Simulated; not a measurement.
# SiAgPt5: one candidate structure, part 4 of 4

Where does SiAgPt5 go from the start given, structure listed in a database for this formula (P4/mmm, No. 123)?

DFT r2SCAN, scalar-relativistic, plane waves, PAW. The steps go on from the part before.

## Step 5: Changed: hubbard.sites [{species: Pt, l: d, u_eff: 5.0}], hubbard.double_counting amf

File input.yaml:

```yaml
crystal:
  lattice:
    - [3.9275457301, 0.0, 0.0]
    - [0.0, 3.9275457301, 0.0]
    - [0.0, 0.0, 7.0911858896]
  atoms:
    - { symbol: Si, position: [0.0, 0.0, 0.5] }
    - { symbol: Ag, position: [0.5, 0.5, 0.0] }
    - { symbol: Pt, position: [0.0, 0.5, 0.2960205124] }
    - { symbol: Pt, position: [0.0, 0.5, 0.7039794876] }
    - { symbol: Pt, position: [0.5, 0.0, 0.2960205124] }
    - { symbol: Pt, position: [0.5, 0.0, 0.7039794876] }
    - { symbol: Pt, position: [0.0, 0.0, 0.0] }
basis:
  ecutwfc: 500
kpoints:
  mp_grid: { grid: [10, 10, 6] }
hamiltonian:
  xc: r2scan
  hubbard: { sites: [{ species: Pt, l: d, u_eff: 5.0 }], double_counting: amf }
scf:
  occupations: { method: gaussian, width: 0.1 }
output:
  forces: true
  eigenvalues: true
  stress: true
```

Run with:

```bash
dft run input.yaml --threads 1 --pin off --max-ram 2560MiB --backend cpu --events-out ev --progress --plain --runs-dir out
```

The program printed (excerpt; [...] marks lines left out):

```text
Warning: RAYON_NUM_THREADS=1 ignored (pool sized by the plan → 1); use --threads N
Si: projections on atomic orbitals take those of the free atom [Ne] 3s2 3p2, of charge +0.00 (hamiltonian.pseudopotentials.projection_atoms); the dataset's partial waves leave at most 6.1e-8 of an orbital's norm unspanned inside its sphere
[...]
  atom   4  Pt     0.00000000     0.00000000     0.08162817
  atom   5  Pt     0.00000000     0.00000000    -0.08162817
  atom   6  Pt     0.00000000     0.00000000     0.08162817
  atom   7  Pt    -0.00000000    -0.00000000     0.00000000
[...]
--- Stress (GPa, compression-positive) ---
       -0.384429       0.000000       0.000000
        0.000000      -0.384429       0.000000
        0.000000       0.000000       1.200001
  P = ⅓ Tr σ = 0.1437 GPa (1.437 kbar)
--- Band table (eV; the first three rows and the last of 84) ---
[...]
Occupation matrices written to <dir>
```

It took 64 s on 1 thread of Intel Xeon Platinum 8488C (Sapphire Rapids), shared host; peak memory 1.4 GiB.

| run | ending | energy change | pressure (GPa) | gap (eV) | force (eV/Å) | cycles | time |
| --- | --- | --- | --- | --- | --- | --- | --- |
| step 4 | converged | 0 | 0.0 | 0.00 | 0.00 | - | 3.9 min |
| variant | converged | -42.5 meV/atom (Hubbard term changed: no physical gain or loss) | 0.1 | 0.00 | 0.08 | 11 | 64 s |

Changing the Hubbard U and double counting of the Hubbard term moves the energy by -42.5 meV/atom, and the largest force goes from 0.00 to 0.08 eV/Å. The U term adds an energy of its own, so the shift says nothing about which run is better.

## Step 6: Results

This closing draws on all 4 parts. Changes of volume or cell count from the first structure of part 1.

Formation energies count from the elements, computed with the same settings in runs not shown here.

```
                          quantity                                                                      value
                              cell  a = 3.928 Å, b = 3.928 Å, c = 7.091 Å, α = 90.00°, β = 90.00°, γ = 90.00°
                       space group                                                           P4/mmm (No. 123)
                            volume                                                              15.63 Å³/atom
                   gap on the mesh                                                               none (metal)
formation energy from the elements                                                             -0.312 eV/atom
```

**Reading.** The space group stayed P4/mmm, and from the first guess the volume went from 16.02 to 15.63 Å³/atom. With -0.31 eV/atom it lies under the elements, which doesn't yet make it stable against other compounds of them. Spin-orbit coupling is left out for Pt.
